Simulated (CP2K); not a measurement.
# A workflow on C7H16 (SMILES CCC(C)C(C)C), part 2 of 2

CP2K 2026.2.

### 3 Vibrational wavenumbers at PM3 (run 2)

mol.inp

```
&FORCE_EVAL
  METHOD QUICKSTEP
  &DFT
    CHARGE 0
    MULTIPLICITY 1
    ! Quickstep
    &QS
      METHOD PM3
      EPS_DEFAULT 1.0E-10
      &SE
        &COULOMB
          CUTOFF [angstrom] 50
          RC_RANGE [angstrom] 0
        &END COULOMB
        &EXCHANGE
          CUTOFF [angstrom] 50
          RC_RANGE [angstrom] 0
        &END EXCHANGE
      &END SE
    &END QS
    ! cluster boundary conditions
    &POISSON
      PERIODIC NONE
      POISSON_SOLVER ANALYTIC
    &END POISSON
    ! self-consistent field
    &SCF
      SCF_GUESS ATOMIC
      EPS_SCF 1.0E-08
      MAX_SCF 150
      ADDED_MOS 8
      &DIAGONALIZATION
        ALGORITHM STANDARD
      &END DIAGONALIZATION
      &MIXING
        METHOD DIRECT_P_MIXING
        ALPHA 0.4
      &END MIXING
    &END SCF
    &PRINT
      &MOMENTS
        PERIODIC F
        REFERENCE COM
        MAX_MOMENT 1
      &END MOMENTS
      &MULLIKEN OFF
      &END MULLIKEN
      &HIRSHFELD OFF
      &END HIRSHFELD
    &END PRINT
  &END DFT
  &SUBSYS
    ! box in angstrom
    &CELL
      ABC [angstrom] 21.3 20.9 20.3
      PERIODIC NONE
    &END CELL
    &COORD
      C      9.471694    12.265855     9.356811
      C      9.909829    10.971193     8.706940
      C     10.151071     9.827374     9.698941
      C      8.889341     9.560440    10.507015
      C     11.359425    10.106149    10.614148
      C     11.609914     8.944202    11.563747
      C     12.614857    10.368406     9.795264
      H     10.295660    12.749779     9.898753
      H      8.662813    12.089182    10.085534
      H      9.103645    12.982357     8.612455
      H     10.845251    11.147810     8.130470
      H      9.148440    10.647925     7.970573
      H     10.390133     8.909360     9.106071
      H      8.474986    10.497104    10.916262
      H      8.109160     9.101381     9.887489
      H      9.090253     8.885267    11.354046
      H     11.128264    11.017430    11.219676
      H     11.930673     8.041351    11.026487
      H     12.390928     9.189053    12.294147
      H     10.694592     8.684304    12.120142
      H     12.427463    11.126900     9.017535
      H     13.435578    10.727680    10.428052
      H     12.963753     9.460757     9.284442
    &END COORD
    &TOPOLOGY
      &CENTER_COORDINATES
      &END CENTER_COORDINATES
    &END TOPOLOGY
  &END SUBSYS
&END FORCE_EVAL

! normal modes by finite differences
&VIBRATIONAL_ANALYSIS
  DX 0.01
  INTENSITIES T
  NPROC_REP 1
  ! extra output
  &PRINT
    &PROGRAM_RUN_INFO ON
    &END PROGRAM_RUN_INFO
  &END PRINT
&END VIBRATIONAL_ANALYSIS

&GLOBAL
  PROJECT mol
  RUN_TYPE VIBRATIONAL_ANALYSIS
  PRINT_LEVEL LOW
&END GLOBAL
```

Launch:

```sh
OMP_NUM_THREADS=1 cp2k.psmp -i mol.inp -o mol.out
```

The log of the run (excerpt; [...] marks lines left out):

```text
CP2K| version string:                                       CP2K version 2026.2
[...]
 GLOBAL| Method name                                                        CP2K
[...]
 GLOBAL| Run type                                           VIBRATIONAL_ANALYSIS
[...]
                             - Atoms:                                         23
[...]
                             - Spherical basis functions:                     44
[...]
  Dipole moment [Debye]
    X=    0.02575188 Y=   -0.02746853 Z
[... cut ...]
[...]
 VIB|Frequency (cm^-1)  8.0626154130E+01    1.1983340472E+02    1.8061257385E+02
 VIB|IR int (KM/Mole)   1.8644786936E-03    2.4572606844E-02    1.1111772641E-01
[...]
 VIB|Frequency (cm^-1)  3.0812026455E+03    3.0827443167E+03    3.1563083441E+03
 VIB|IR int (KM/Mole)   2.5474230538E-02    8.6613166713E-03    2.8547372786E-01
[...]
 VIB|Frequency (cm^-1)  3.1662820741E+03    3.1673700577E+03    3.1678790791E+03
 VIB|IR int (KM/Mole)   3.2902778139E-02    4.1929082023E-02    3.4551570712E-01
[...]
```


### 4 Outcome

This closing draws on all 2 parts.

| quantity | value |
| --- | --- |
| run 1, PM3: total energy at the end | -39.60439 Eh |
| run 1, PM3: dipole moment | 0.05 D |
| run 1, PM3: heat of formation | -43.5 kcal/mol |
| run 2, PM3: lowest harmonic wavenumber | 81 cm⁻¹ |
| run 2, PM3: highest harmonic wavenumber | 3168 cm⁻¹ |
| run 2, PM3: zero-point energy | 566.5 kJ/mol |

The optimisation (run 1, PM3) took 50 steps. The measured heat of formation at 298 K is -47.5 kcal/mol (CRC Handbook of Chemistry and Physics); the method is off by +4.0 kcal/mol. All 63 modes (run 2, PM3) are real, so the shape is a minimum at this level.

Of two timed runs behind this (inputs of 23 atoms), the shorter took 3 s of wall time and the longer 9.9 s, on one thread of Arm Neoverse N1. The hosts were shared, so the times are rough.
